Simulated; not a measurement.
# H₆N₃OTa: a spread of methods and bases, part 2 of 2

Gaussian basis; the settings change from run to run.

## 6. rPW86-PBE/def2-mTZVP

Options: coordinates scaled by 1.05, finite nuclei, D3(BJ) with three-body dispersion.

in.yaml

```yaml
crystal:
  periodic: [false, false, false]
  atoms:
    - {symbol: N, position_ang: [-1.122321, 1.618747, 0.288813]}
    - {symbol: Ta, position_ang: [0.396761, 0.184210, 0.156413]}
    - {symbol: N, position_ang: [-0.042575, -1.474070, 1.356445]}
    - {symbol: N, position_ang: [0.695842, -0.397875, -1.832239]}
    - {symbol: O, position_ang: [1.928087, 0.927917, 0.761820]}
    - {symbol: H, position_ang: [-0.953251, 2.630884, 0.552265]}
    - {symbol: H, position_ang: [-2.163786, 1.438954, 0.213018]}
    - {symbol: H, position_ang: [-0.744915, -2.237270, 1.139730]}
    - {symbol: H, position_ang: [0.496888, -1.724170, 2.233281]}
    - {symbol: H, position_ang: [-0.057079, -0.667306, -2.527392]}
    - {symbol: H, position_ang: [1.635229, -0.359872, -2.320630]}
basis:
  gaussian: {orbitals: def2-mTZVP, nuclear_model: gaussian}
hamiltonian: {xc: {name: rPW86-PBE}, dispersion: d3bjatm}
output: {forces: true}
```

Run with:

```bash
dft run in.yaml --threads 4 --pin off --events-out ev --progress --plain --max-ram 10444MiB
```

Standard output, cut to the lines that bear on the results:

```text
Functional definition: rPW86-PBE
  name "rPW86-PBE"
  cite "Murray, Lee & Langreth, J. Chem. Theory Comput. 5, 2754 (2009) doi:10.1021/ct900365q"
  cite "Perdew, Burke & Ernzerhof, Phys. Rev. Lett. 77, 3865 (1996) doi:10.1103/PhysRevLett.77.3865"
  parent pbe
[...]
1167 factors; their error is unknown
[...]
mean field -8190.06505393 eV, -300.9793393063 hartree, gradient 4.0e-5 eV, S^2 0.000000; 0 other end points of the search recorded, 0 dependent functions left out
[...]
reference -8190.06517510 eV, -300.9793437595 hartree; 24, 24 occupied and 111, 111 virtual orbitals, 1167 factors
Total energy: -8190.27451098 eV, -300.9870367111 hartree
Atom 0 at    -1.122321     1.618747     0.288813 Å, force    -0.130496     0.189883     0.138020 eV/Å
Atom 1 at     0.396761     0.184210     0.156413 Å, force     0.877112     0.426428     0.345698 eV/Å
Atom 2 at    -0.042575    -1.474070     1.356445 Å, force     0.077151    -0.225855     0.123966 eV/Å
Atom 3 at     0.695842    -0.397875    -1.832239 Å, force     0.088512     0.052542    -0.248064 eV/Å
Atom 4 at     1.928087     0.927917     0.761820 Å, force    -2.072935    -1.006906    -0.818981 eV/Å
Atom 5 at    -0.953251     2.630884     0.552265 Å, force    -0.285417    -1.460431    -0.374130 eV/Å
Atom 6 at    -2.163786     1.438954     0.213018 Å, force     1.487881     0.282699     0.142031 eV/Å
Atom 7 at    -0.744915    -2.237270     1.139730 Å, force     1.035774     1.066292     0.322866 eV/Å
Atom 8 at     0.496888    -1.724170     2.233281 Å, force    -0.797582     0.323801    -1.270111 eV/Å
Atom 9 at    -0.057079    -0.667306    -2.527392 Å, force     1.099059     0.410125     0.968355 eV/Å
Atom 10 at     1.635229    -0.359872    -2.320630 Å, force    -1.379059    -0.058578     0.670351 eV/Å
Dipole moment:    -0.678561    -0.329581    -0.268317 e Å
```

Run time: 4.2 s. Hardware: 4 threads of Arm Neoverse V1, shared host; peak memory 0.25 GiB.

Largest force 2.446 eV/Å, dipole 3.85 D.

## 7. wB97X-V/def2-SVP

Set apart from the defaults: unrestricted orbitals, the search for lower states set to off.

in.yaml

```yaml
crystal:
  periodic: [false, false, false]
  atoms:
    - {symbol: N, position_ang: [-1.068877, 1.541664, 0.275060]}
    - {symbol: Ta, position_ang: [0.377868, 0.175438, 0.148964]}
    - {symbol: N, position_ang: [-0.040548, -1.403876, 1.291852]}
    - {symbol: N, position_ang: [0.662707, -0.378928, -1.744990]}
    - {symbol: O, position_ang: [1.836273, 0.883730, 0.725543]}
    - {symbol: H, position_ang: [-0.907858, 2.505604, 0.525967]}
    - {symbol: H, position_ang: [-2.060748, 1.370433, 0.202875]}
    - {symbol: H, position_ang: [-0.709443, -2.130734, 1.085458]}
    - {symbol: H, position_ang: [0.473226, -1.642066, 2.126934]}
    - {symbol: H, position_ang: [-0.054361, -0.635530, -2.407040]}
    - {symbol: H, position_ang: [1.557361, -0.342736, -2.210123]}
basis:
  gaussian: {orbitals: def2-SVP}
magnetization: {spin_polarized: true, initial_magnetization: 0}
hamiltonian: {xc: {name: wB97X-V}}
scf: {lower_state_search: off}
```

Launched as before.

Standard output, cut to the lines that bear on the results:

```text
Functional definition: wB97X-V
  name "wB97X-V"
  cite "Mardirossian & Head-Gordon, Phys. Chem. Chem. Phys. 16, 9904 (2014) doi:10.1039/C3CP54374A"
  cite "Becke, J. Chem. Phys. 107, 8554 (1997) doi:10.1063/1.475007"
  cite "Vydrov & Van Voorhis, J. Chem. Phys. 133, 244103 (2010) doi:10.1063/1.3521275"
[...]
      + integral(e_c_pw_opposite_spin*poly(b97_u_opposite, cos0, cos1)) + vv10(b, c)
[...]
1326 factors; their error is unknown
312 factors; integrals over basis functions are off by at most 6.7e-6 eV
[...]
mean field -8163.01938546 eV, -299.9854293224 hartree, gradient 4.8e-6 eV, S^2 0.000000; 0 other end points of the search recorded, 0 dependent functions left out
reference -8163.01938224 eV, -299.9854292040 hartree; 24, 24 occupied and 94, 94 virtual orbitals, 1326 factors
Total energy: -8163.01938224 eV, -299.9854292040 hartree
Checks for a lower state left out: stability, starts, cluster_reference, orbital_swaps, neighbouring_geometries, increment
```

Wall time 6 s (4 threads of Arm Neoverse V1, shared host); peak memory 0.43 GiB.

⟨S²⟩ 0.000.

## 8. BLYP/def2-mTZVP

Options: charge -1, multiplicity 2, restricted open-shell orbitals, coordinates scaled by 0.92, high accuracy.

in.yaml

```yaml
crystal:
  periodic: [false, false, false]
  atoms:
    - {symbol: N, position_ang: [-0.983367, 1.418331, 0.253055]}
    - {symbol: Ta, position_ang: [0.347638, 0.161403, 0.137047]}
    - {symbol: N, position_ang: [-0.037304, -1.291566, 1.188504]}
    - {symbol: N, position_ang: [0.609691, -0.348614, -1.605391]}
    - {symbol: O, position_ang: [1.689371, 0.813032, 0.667500]}
    - {symbol: H, position_ang: [-0.835229, 2.305156, 0.483890]}
    - {symbol: H, position_ang: [-1.895888, 1.260798, 0.186645]}
    - {symbol: H, position_ang: [-0.652687, -1.960275, 0.998621]}
    - {symbol: H, position_ang: [0.435368, -1.510701, 1.956780]}
    - {symbol: H, position_ang: [-0.050012, -0.584687, -2.214476]}
    - {symbol: H, position_ang: [1.432772, -0.315317, -2.033313]}
basis:
  gaussian: {orbitals: def2-mTZVP}
total_charge: -1
magnetization: {spin_polarized: false, initial_magnetization: 1}
hamiltonian: {xc: {name: BLYP}}
accuracy: high
output: {forces: true}
```

The command is unchanged.

Standard output, cut to the lines that bear on the results:

```text
Functional definition: BLYP
  name "BLYP"
  cite "Becke, Phys. Rev. A 38, 3098 (1988) doi:10.1103/PhysRevA.38.3098"
  cite "Lee, Yang & Parr, Phys. Rev. B 37, 785 (1988) doi:10.1103/PhysRevB.37.785"
[...]
2737 factors; integrals over basis functions are off by at most 1.0e-7 eV
[...]
mean field -8166.12113587 eV, -300.0994165474 hartree, gradient 1.9e-8 eV, S^2 0.750000; 0 other end points of the search recorded, 0 dependent functions left out
[...]
reference -8166.12119280 eV, -300.0994186397 hartree; 25, 24 occupied and 110, 111 virtual orbitals, 2737 factors
Total energy: -8166.12119280 eV, -300.0994186397 hartree
Atom 0 at    -0.983367     1.418331     0.253055 Å, force    -0.617334     0.867735    -0.342398 eV/Å
Atom 1 at     0.347638     0.161403     0.137047 Å, force    -7.009337    -3.403300    -2.771883 eV/Å
Atom 2 at    -0.037304    -1.291566     1.188504 Å, force    -0.422605    -0.535551     0.887696 eV/Å
Atom 3 at     0.609691    -0.348614    -1.605391 Å, force     0.325176    -0.679274    -0.827256 eV/Å
Atom 4 at     1.689371     0.813032     0.667500 Å, force    12.002971     5.829173     4.746118 eV/Å
Atom 5 at    -0.835229     2.305156     0.483890 Å, force     0.879974     5.283821     1.369409 eV/Å
Atom 6 at    -1.895888     1.260798     0.186645 Å, force    -5.262178    -1.073945    -0.479889 eV/Å
Atom 7 at    -0.652687    -1.960275     0.998621 Å, force    -3.663236    -3.764271    -1.218430 eV/Å
Atom 8 at     0.435368    -1.510701     1.956780 Å, force     2.810108    -1.304848     4.579218 eV/Å
Atom 9 at    -0.050012    -0.584687    -2.214476 Å, force    -3.945605    -1.412095    -3.392914 eV/Å
Atom 10 at     1.432772    -0.315317    -2.033313 Å, force     4.902067     0.192554    -2.549671 eV/Å
Dipole moment:    -0.125285    -0.060888    -0.049514 e Å
```

Run time: 12 s. Hardware: 4 threads of Arm Neoverse V1, shared host; peak memory 0.66 GiB.

Largest force 14.162 eV/Å.

## 9. B97/def2-mTZVPP

This run has unrestricted orbitals, the search for lower states set to off.

in.yaml

```yaml
crystal:
  periodic: [false, false, false]
  atoms:
    - {symbol: N, position_ang: [-1.068877, 1.541664, 0.275060]}
    - {symbol: Ta, position_ang: [0.377868, 0.175438, 0.148964]}
    - {symbol: N, position_ang: [-0.040548, -1.403876, 1.291852]}
    - {symbol: N, position_ang: [0.662707, -0.378928, -1.744990]}
    - {symbol: O, position_ang: [1.836273, 0.883730, 0.725543]}
    - {symbol: H, position_ang: [-0.907858, 2.505604, 0.525967]}
    - {symbol: H, position_ang: [-2.060748, 1.370433, 0.202875]}
    - {symbol: H, position_ang: [-0.709443, -2.130734, 1.085458]}
    - {symbol: H, position_ang: [0.473226, -1.642066, 2.126934]}
    - {symbol: H, position_ang: [-0.054361, -0.635530, -2.407040]}
    - {symbol: H, position_ang: [1.557361, -0.342736, -2.210123]}
basis:
  gaussian: {orbitals: def2-mTZVPP}
magnetization: {spin_polarized: true, initial_magnetization: 0}
hamiltonian: {xc: {name: B97}}
scf: {lower_state_search: off}
```

Same command.

Standard output, cut to the lines that bear on the results:

```text
Functional definition: B97
  name "B97"
  cite "Becke, J. Chem. Phys. 107, 8554 (1997) doi:10.1063/1.475007"
[...]
      + integral(e_c_pw_opposite_spin*poly(b97_u_opposite, cos0, cos1, cos2))
[...]
1325 factors; their error is unknown
[...]
mean field -8171.63695045 eV, -300.3021189947 hartree, gradient 7.3e-6 eV, S^2 0.000000; 0 other end points of the search recorded, 0 dependent functions left out
reference -8171.63697313 eV, -300.3021198279 hartree; 24, 24 occupied and 138, 138 virtual orbitals, 1325 factors
Total energy: -8171.63697313 eV, -300.3021198279 hartree
Checks for a lower state left out: stability, starts, cluster_reference, orbital_swaps, neighbouring_geometries, increment
```

It took 5.5 s on 4 threads of Arm Neoverse V1, shared host; peak memory 0.47 GiB.

⟨S²⟩ 0.000.

## 10. All runs side by side

| level | charge | multiplicity | geometry | functions | energy (eV) | time |
| --- | --- | --- | --- | --- | --- | --- |
| SPW92/def2-mTZVPP | 0 | 1 | relaxed | 162 | -8119.329 | 0.7 s |
| B3LYP/def2-SVPD | 0 | 1 | relaxed | 166 | -8168.025 | 11 s |
| wPBEh/def2-mTZVP | 0 | 1 | shaken | 135 | -8161.880 | 4.5 s |
| revPBE0/def2-SVP | 1 | 2 | relaxed | 118 | -8155.038 | 3.9 s |
| rPW86-PBE/def2-mTZVP | 0 | 1 | scaled | 135 | -8190.275 | 4.2 s |
| wB97X-V/def2-SVP | 0 | 1 | relaxed | 118 | -8163.019 | 6 s |
| BLYP/def2-mTZVP | -1 | 2 | scaled | 135 | -8166.121 | 12 s |
| B97/def2-mTZVPP | 0 | 1 | relaxed | 162 | -8171.637 | 5.5 s |

## 11. Results

This closing draws on all 2 parts.

| quantity | value |
| --- | --- |
| runs | 8 |
| quickest | SPW92/def2-mTZVPP, 0.7 s |
| slowest | BLYP/def2-mTZVP, 12 s |
| spread of total energies, same state and geometry | 52.3 eV |

What this shows: Run time spans a factor of 17, from SPW92/def2-mTZVPP to BLYP/def2-mTZVP. The jobs differ in tasks and options as well as level. Total energies at one charge and spin differ by 52 eV between levels, so only differences within one level mean anything. At the PBE0-D4/def2-TZVP geometry and in the same state, runs without warnings or point charges leave forces up to 0.90 eV/Å (B3LYP/def2-SVPD), against 23.2 eV/Å where the atoms were moved.
